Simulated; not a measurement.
**GaCCl (singlet): the correlation ladder, cc-pVTZ**

Aim: climb from Hartree-Fock through coupled cluster for GaCCl (singlet) at one geometry and basis, and see what each rung misses.

Method: cc-pVTZ, core rule «outside noble gas», up to 20 orbitals frozen; program: unnamed code, Gaussian basis.

Plan: UHF; CCSD(T) on RHF; CCSD(T) on UHF; BCCD(T) on RHF; CCSDT(Q) on RHF.

5 further runs of the same task are left out: 2 for a known fault of the program, 3 set aside as unsound or not needed.

## (1) The geometry

The geometry is a PBE0/def2-TZVP stationary point (not a proven minimum). No spin-orbit coupling is included. The filled d shell of Ga may be among the frozen orbitals whatever the setting's name suggests; the logs give the count.

3 atoms, charge 0, spin multiplicity 1.

Atoms are counted from 1 here; the program's logs count them from 0.

Bond lengths: C1–Ga2 1.918 Å, Ga2–Cl3 2.123 Å. Angles: C1–Ga2–Cl3 180.0°.

In the tables R marks a restricted determinant and U an unrestricted one; energies count from the table's Hartree-Fock row.

## (2) UHF

in.yaml

```yaml
crystal:
  periodic: [false, false, false]
  atoms:
    - {symbol: C, position_ang: [0.000000, 0.000000, -1.986233]}
    - {symbol: Ga, position_ang: [0.000000, 0.000000, -0.068233]}
    - {symbol: Cl, position_ang: [0.000000, 0.000000, 2.054467]}
basis:
  gaussian: {orbitals: cc-pVTZ}
magnetization: {spin_polarized: true, initial_magnetization: 0}
hamiltonian: {xc: hf}
output: {orbitals: {seedname: orbitals}}
```

Run with:

```console
> dft run in.yaml --threads 1 --pin off --events-out ev --progress --plain --max-ram 4096MiB --backend cpu
```

Log:

```text
Functional definition: HF
  name "HF"
  cite "Fock, Z. Phys. 61, 126 (1930) doi:10.1007/BF01340294"
  parent pbe
  exchange = exact_x
  correlation = 0
670 factors; integrals over basis functions are off by at most 1.3e-3 eV
mean field evaluation 1: about -65864.6123 eV, gradient 1.1e1 eV
mean field evaluation 2: about -65864.6635 eV, gradient 1.1e1 eV
mean field evaluation 4: about -65865.4646 eV, gradient 1.4e0 eV
mean field evaluation 8: about -65865.4983 eV, gradient 1.7e-1 eV
mean field evaluation 16: about -65865.5923 eV, gradient 7.1e-1 eV
mean field evaluation 32: about -65865.5940 eV, gradient 1.7e0 eV
mean field evaluation 64: about -65864.6123 eV, gradient 1.1e1 eV
mean field evaluation 96: about -65864.9249 eV, gradient 7.2e0 eV
mean field evaluation 128: about -65866.7959 eV, gradient 5.2e-1 eV
mean field evaluation 160: about -65866.7148 eV, gradient 3.4e0 eV
mean field evaluation 192: about -65860.3400 eV, gradient 7.1e0 eV
mean field -65866.80634894 eV, -2420.5604871985 hartree, gradient 1.3e-5 eV, S^2 1.014283; 8 other end points of the search recorded, 0 dependent functions left out
reference -65866.80634894 eV, -2420.5604871985 hartree; 27, 27 occupied and 80, 80 virtual orbitals, 670 factors
Total energy: -65866.80634894 eV, -2420.5604871985 hartree
```

Wall time 13 s (1 thread of AMD EPYC 7R13, shared host); peak memory 0.31 GiB.

From the report: ⟨S²⟩ of the determinant 1.014 (pure singlet: 0.00). The determinant is far from a pure spin state, so its energy mixes those of several spin states (harmless only where they are near-degenerate, as at dissociation).

The unrestricted solution breaks the spin symmetry, so the restricted determinant is unstable here.

## (3) CCSD(T) on RHF

Edit in.yaml of step 2 so:

```diff
@@ -8,4 +8,3 @@
   gaussian: {orbitals: cc-pVTZ}
-magnetization: {spin_polarized: true, initial_magnetization: 0}
-hamiltonian: {xc: hf}
-output: {orbitals: {seedname: orbitals}}
+magnetization: {spin_polarized: false}
+correlation: {method: ccsd_t, electrons: outside_noble_gas}
```

Same command.

Log:

```text
Functional definition: HF
  name "HF"
  cite "Fock, Z. Phys. 61, 126 (1930) doi:10.1007/BF01340294"
  parent pbe
  exchange = exact_x
  correlation = 0
670 factors; integrals over basis functions are off by at most 1.3e-3 eV
mean field evaluation 1: about -65864.5832 eV, gradient 1.5e1 eV
mean field evaluation 2: about -65864.6580 eV, gradient 1.6e1 eV
mean field evaluation 4: about -65865.4639 eV, gradient 2.0e0 eV
mean field evaluation 8: about -65865.4949 eV, gradient 4.3e-1 eV
mean field evaluation 16: about -65865.4999 eV, gradient 2.0e-6 eV
mean field evaluation 32: about -65865.4960 eV, gradient 4.8e-1 eV
mean field evaluation 64: about -65839.9099 eV, gradient 5.0e1 eV
mean field evaluation 96: about -65865.4999 eV, gradient 2.2e-6 eV
mean field evaluation 128: about -65858.0141 eV, gradient 1.7e1 eV
mean field evaluation 160: about -65860.9086 eV, gradient 7.2e-1 eV
mean field evaluation 192: about -65865.4999 eV, gradient 4.7e-3 eV
mean field evaluation 224: about -65843.2856 eV, gradient 3.3e-1 eV
mean field -65865.49989892 eV, -2420.5124760459 hartree, gradient 2.0e-6 eV, S^2 0.000000; 5 other end points of the search recorded, 0 dependent functions left out; unrestricted orbitals would lower it
mean field evaluation 256: about -65866.7277 eV, gradient 4.8e-2 eV
unrestricted determinant -65866.80634893 eV, -2420.5604871985 hartree, S^2 1.0143
20 core orbitals not correlated: weight in the atoms' cores, before any rotation towards them, 0.970 or more for the frozen orbitals, at most 0.033 for the correlated occupied ones
reference -65865.49989892 eV, -2420.5124760459 hartree; 7, 7 occupied and 80, 80 virtual orbitals, 670 factors
second order -10.09729021 eV of doubles, -0.00000000 eV of singles
cycle   1  -10.65509428 eV  change   -5.6e-1 eV  update   9.9e-2
cycle   2  -10.97840303 eV  change   -3.2e-1 eV  update   4.1e-2
cycle   3  -11.11835700 eV  change   -1.4e-1 eV  update   2.7e-2
cycle   4  -11.11679537 eV  change    1.6e-3 eV  update   1.0e-2
cycle   5  -11.11855598 eV  change   -1.8e-3 eV  update   6.4e-3
cycle   6  -11.12121456 eV  change   -2.7e-3 eV  update   4.4e-3
cycle   7  -11.12290731 eV  change   -1.7e-3 eV  update   2.9e-3
cycle   8  -11.12453155 eV  change   -1.6e-3 eV  update   1.7e-3
cycle   9  -11.12482225 eV  change   -2.9e-4 eV  update   8.9e-4
cycle  10  -11.12440291 eV  change    4.2e-4 eV  update   4.7e-4
cycle  11  -11.12467955 eV  change   -2.8e-4 eV  update   2.1e-4
cycle  12  -11.12474900 eV  change   -6.9e-5 eV  update   7.5e-5
cycle  13  -11.12485125 eV  change   -1.0e-4 eV  update   3.1e-5
cycle  14  -11.12485747 eV  change   -6.2e-6 eV  update   1.2e-5
perturbative correction -0.59938040 eV, -0.0220268236 hartree
Total energy: -65877.22413679 eV, -2420.9433338407 hartree
```

Wall time 11 s (1 thread of AMD EPYC 7R13, shared host); peak memory 0.28 GiB.

From the report: correlation -11.7242 eV; T1 0.021; largest double amplitude 0.09.

## (4) CCSD(T) on UHF

Edit in.yaml of step 3 so:

```diff
@@ -8,3 +8,3 @@
   gaussian: {orbitals: cc-pVTZ}
-magnetization: {spin_polarized: false}
+magnetization: {spin_polarized: true, initial_magnetization: 0}
 correlation: {method: ccsd_t, electrons: outside_noble_gas}
```

Run with:

```console
> dft run in.yaml --threads 2 --pin off --events-out ev --progress --plain --max-ram 24576MiB --backend cuda --devices 0, --max-vram 18GiB
```

Log:

```text
Functional definition: HF
  name "HF"
  cite "Fock, Z. Phys. 61, 126 (1930) doi:10.1007/BF01340294"
  parent pbe
  exchange = exact_x
  correlation = 0
670 factors; integrals over basis functions are off by at most 1.3e-3 eV
mean field evaluation 1: about -65864.6123 eV, gradient 1.1e1 eV
mean field evaluation 2: about -65864.6635 eV, gradient 1.1e1 eV
mean field evaluation 4: about -65865.4645 eV, gradient 1.4e0 eV
mean field evaluation 8: about -65865.4983 eV, gradient 1.7e-1 eV
mean field evaluation 16: about -65865.7151 eV, gradient 1.4e0 eV
mean field evaluation 32: about -65866.8054 eV, gradient 3.6e-2 eV
mean field evaluation 64: about -65865.5026 eV, gradient 1.4e-1 eV
mean field evaluation 96: about -65865.4999 eV, gradient 1.4e-6 eV
mean field evaluation 128: about -65865.4972 eV, gradient 4.3e-1 eV
mean field evaluation 160: about -65859.8192 eV, gradient 2.0e1 eV
mean field evaluation 192: about -65864.6617 eV, gradient 5.4e-1 eV
mean field evaluation 224: about -65857.1767 eV, gradient 2.6e1 eV
mean field evaluation 256: about -65864.8499 eV, gradient 6.0e-6 eV
mean field evaluation 288: about -65866.8004 eV, gradient 3.2e-1 eV
mean field evaluation 320: about -65866.7546 eV, gradient 6.0e-1 eV
mean field evaluation 352: about -65864.8464 eV, gradient 1.3e-1 eV
mean field evaluation 384: about -65857.0524 eV, gradient 1.9e1 eV
mean field evaluation 416: about -65859.9493 eV, gradient 1.6e1 eV
mean field evaluation 448: about -65861.2357 eV, gradient 2.3e1 eV
mean field evaluation 480: about -65864.8499 eV, gradient 1.8e-2 eV
mean field evaluation 512: about -65864.8382 eV, gradient 9.8e0 eV
mean field evaluation 544: about -65866.8063 eV, gradient 3.9e-2 eV
mean field evaluation 576: about -65864.6707 eV, gradient 6.4e-1 eV
mean field evaluation 608: about -65864.6895 eV, gradient 6.6e-3 eV
mean field evaluation 640: about -65862.8990 eV, gradient 6.9e0 eV
mean field evaluation 672: about -65862.3056 eV, gradient 2.1e0 eV
mean field evaluation 704: about -65866.8062 eV, gradient 1.3e-1 eV
mean field evaluation 736: about -65864.6951 eV, gradient 3.2e-1 eV
mean field evaluation 768: about -65864.6677 eV, gradient 4.1e-2 eV
mean field evaluation 800: about -65864.2473 eV, gradient 2.3e-2 eV
mean field evaluation 832: about -65863.3428 eV, gradient 8.9e0 eV
mean field evaluation 864: about -65865.4865 eV, gradient 4.8e-1 eV
mean field evaluation 896: about -65864.6941 eV, gradient 3.2e-1 eV
mean field evaluation 928: about -65866.8062 eV, gradient 2.6e-2 eV
mean field evaluation 960: about -65863.7107 eV, gradient 1.6e0 eV
mean field evaluation 992: about -65862.3584 eV, gradient 7.4e-3 eV
mean field evaluation 1024: about -65864.2432 eV, gradient 3.7e-1 eV
mean field evaluation 1056: about -65864.6678 eV, gradient 1.8e-3 eV
mean field evaluation 1088: about -65862.9770 eV, gradient 9.2e-3 eV
mean field evaluation 1120: about -65862.1214 eV, gradient 6.4e0 eV
mean field evaluation 1152: about -65864.6678 eV, gradient 6.5e-4 eV
mean field evaluation 1184: about -65865.5073 eV, gradient 2.0e-3 eV
mean field evaluation 1216: about -65864.7211 eV, gradient 6.1e-1 eV
mean field evaluation 1248: about -65866.8007 eV, gradient 1.2e-1 eV
mean field evaluation 1280: about -65864.2473 eV, gradient 9.2e-4 eV
mean field evaluation 1312: about -65862.2827 eV, gradient 7.8e-1 eV
mean field evaluation 1344: about -65864.8494 eV, gradient 7.6e-2 eV
mean field evaluation 1376: about -65864.5482 eV, gradient 1.1e0 eV
mean field evaluation 1408: about -65864.2473 eV, gradient 1.5e-2 eV
mean field evaluation 1440: about -65863.2476 eV, gradient 1.3e1 eV
mean field evaluation 1472: about -65866.8063 eV, gradient 8.2e-3 eV
mean field evaluation 1504: about -65866.3101 eV, gradient 3.5e0 eV
mean field evaluation 1536: about -65866.7969 eV, gradient 2.4e-1 eV
mean field evaluation 1568: about -65860.5880 eV, gradient 1.4e1 eV
mean field evaluation 1600: about -65865.5073 eV, gradient 1.1e-3 eV
mean field evaluation 1632: about -65865.4924 eV, gradient 5.1e-1 eV
mean field evaluation 1664: about -65865.5063 eV, gradient 4.5e-2 eV
mean field evaluation 1696: about -65865.5072 eV, gradient 1.3e-2 eV
mean field evaluation 1728: about -65864.7440 eV, gradient 4.4e0 eV
mean field evaluation 1760: about -65864.2472 eV, gradient 5.6e-2 eV
mean field evaluation 1792: about -65863.7681 eV, gradient 8.5e-1 eV
mean field evaluation 1824: about -65864.6895 eV, gradient 2.6e-3 eV
mean field evaluation 1856: about -65864.5042 eV, gradient 1.2e0 eV
mean field evaluation 1888: about -65862.9762 eV, gradient 2.0e-1 eV
mean field evaluation 1920: about -65862.9770 eV, gradient 8.9e-3 eV
mean field evaluation 1952: about -65862.1017 eV, gradient 1.6e1 eV
mean field evaluation 1984: about -65866.8032 eV, gradient 1.2e-1 eV
mean field evaluation 2016: about -65865.4990 eV, gradient 1.8e-1 eV
mean field evaluation 2048: about -65864.8499 eV, gradient 7.7e-3 eV
mean field evaluation 2080: about -65866.8063 eV, gradient 1.2e-3 eV
mean field evaluation 2112: about -65863.9209 eV, gradient 3.5e0 eV
mean field evaluation 2144: about -65861.5272 eV, gradient 8.9e-3 eV
mean field evaluation 2176: about -65863.7897 eV, gradient 4.0e-4 eV
mean field evaluation 2208: about -65864.6757 eV, gradient 2.6e-1 eV
mean field evaluation 2240: about -65862.1490 eV, gradient 5.8e0 eV
mean field evaluation 2272: about -65864.2444 eV, gradient 3.2e-1 eV
mean field evaluation 2304: about -65865.4940 eV, gradient 4.4e-1 eV
mean field evaluation 2336: about -65865.5049 eV, gradient 2.5e-1 eV
mean field evaluation 2368: about -65866.2044 eV, gradient 3.0e0 eV
mean field evaluation 2400: about -65861.5094 eV, gradient 5.4e-1 eV
mean field evaluation 2432: about -65862.3584 eV, gradient 5.8e-2 eV
mean field -65866.80634894 eV, -2420.5604871985 hartree, gradient 2.8e-6 eV, S^2 1.014283; 26 other end points of the search recorded, 0 dependent functions left out
determinant -65866.80634894 eV, -2420.5604871985 hartree, with singles and doubles -65877.38834968 eV, -2420.9493685530 hartree
determinant -65865.70769068 eV, -2420.5201122525 hartree, with singles and doubles -65876.56069357 eV, -2420.9189527519 hartree
determinant -65865.50729940 eV, -2420.5127480086 hartree, with singles and doubles -65876.69912895 eV, -2420.9240401585 hartree
determinant -65864.84994703 eV, -2420.4885907546 hartree, with singles and doubles -65875.41809306 eV, -2420.8769629578 hartree
determinant -65864.68948086 eV, -2420.4826937314 hartree, with singles and doubles -65875.45585892 eV, -2420.8783508278 hartree
determinant -65864.66776209 eV, -2420.4818955817 hartree, with singles and doubles -65875.49872193 eV, -2420.8799260140 hartree
determinant -65864.24731020 eV, -2420.4664442595 hartree, with singles and doubles -65874.58605844 eV, -2420.8463862496 hartree
determinant -65863.78968953 eV, -2420.4496270102 hartree, with singles and doubles -65873.85178612 eV, -2420.8194022393 hartree
determinant -65865.51031899 eV, -2420.5128589765 hartree, with singles and doubles -65876.69434286 eV, -2420.9238642730 hartree
determinant -65865.49989892 eV, -2420.5124760459 hartree, with singles and doubles -65876.72350476 eV, -2420.9249359528 hartree
20 core orbitals not correlated: weight in the atoms' cores, before any rotation towards them, 0.962 or more for the frozen orbitals, at most 0.033 for the correlated occupied ones
reference -65866.80634894 eV, -2420.5604871985 hartree; 7, 7 occupied and 80, 80 virtual orbitals, 670 factors
second order -9.50634254 eV of doubles, -0.00000000 eV of singles
cycle   1  -10.49334747 eV  change   -4.8e-1 eV  update   2.4e-2
cycle   2  -10.51466000 eV  change   -2.1e-2 eV  update   7.0e-3
cycle   3  -10.51507054 eV  change   -4.1e-4 eV  update   4.6e-3
cycle   4  -10.51897505 eV  change   -3.9e-3 eV  update   3.4e-3
cycle   5  -10.52229785 eV  change   -3.3e-3 eV  update   2.5e-3
cycle   6  -10.52605367 eV  change   -3.8e-3 eV  update   1.6e-3
cycle   7  -10.52707925 eV  change   -1.0e-3 eV  update   6.8e-4
cycle   8  -10.52742813 eV  change   -3.5e-4 eV  update   3.2e-4
cycle   9  -10.52742142 eV  change    6.7e-6 eV  update   1.7e-4
cycle  10  -10.52740193 eV  change    1.9e-5 eV  update   7.5e-5
cycle  11  -10.52742406 eV  change   -2.2e-5 eV  update   3.0e-5
cycle  12  -10.52741967 eV  change    4.4e-6 eV  update   1.4e-5
perturbative correction -0.59107828 eV, -0.0217217262 hartree
WARN: the results are in doubt because among natural orbitals full CI differs from the method by +0.879 eV
Total energy: -65877.92484689 eV, -2420.9690844619 hartree
In doubt: among natural orbitals full CI differs from the method by +0.879 eV
```

Wall time 38 s (1 × H100 (card shared with other runs) with 2 threads of AMD EPYC 7R13, shared host); peak host memory 0.8 GiB.

From the report: ⟨S²⟩ of the determinant 1.014 (pure singlet: 0.00); correlation -11.1185 eV; T1 0.024; largest double amplitude 0.07. The determinant is far from a pure spin state, so its energy mixes those of several spin states (harmless only where they are near-degenerate, as at dissociation). Mind the lines of doubt at the end of the log.

[end of part 1 of 2]
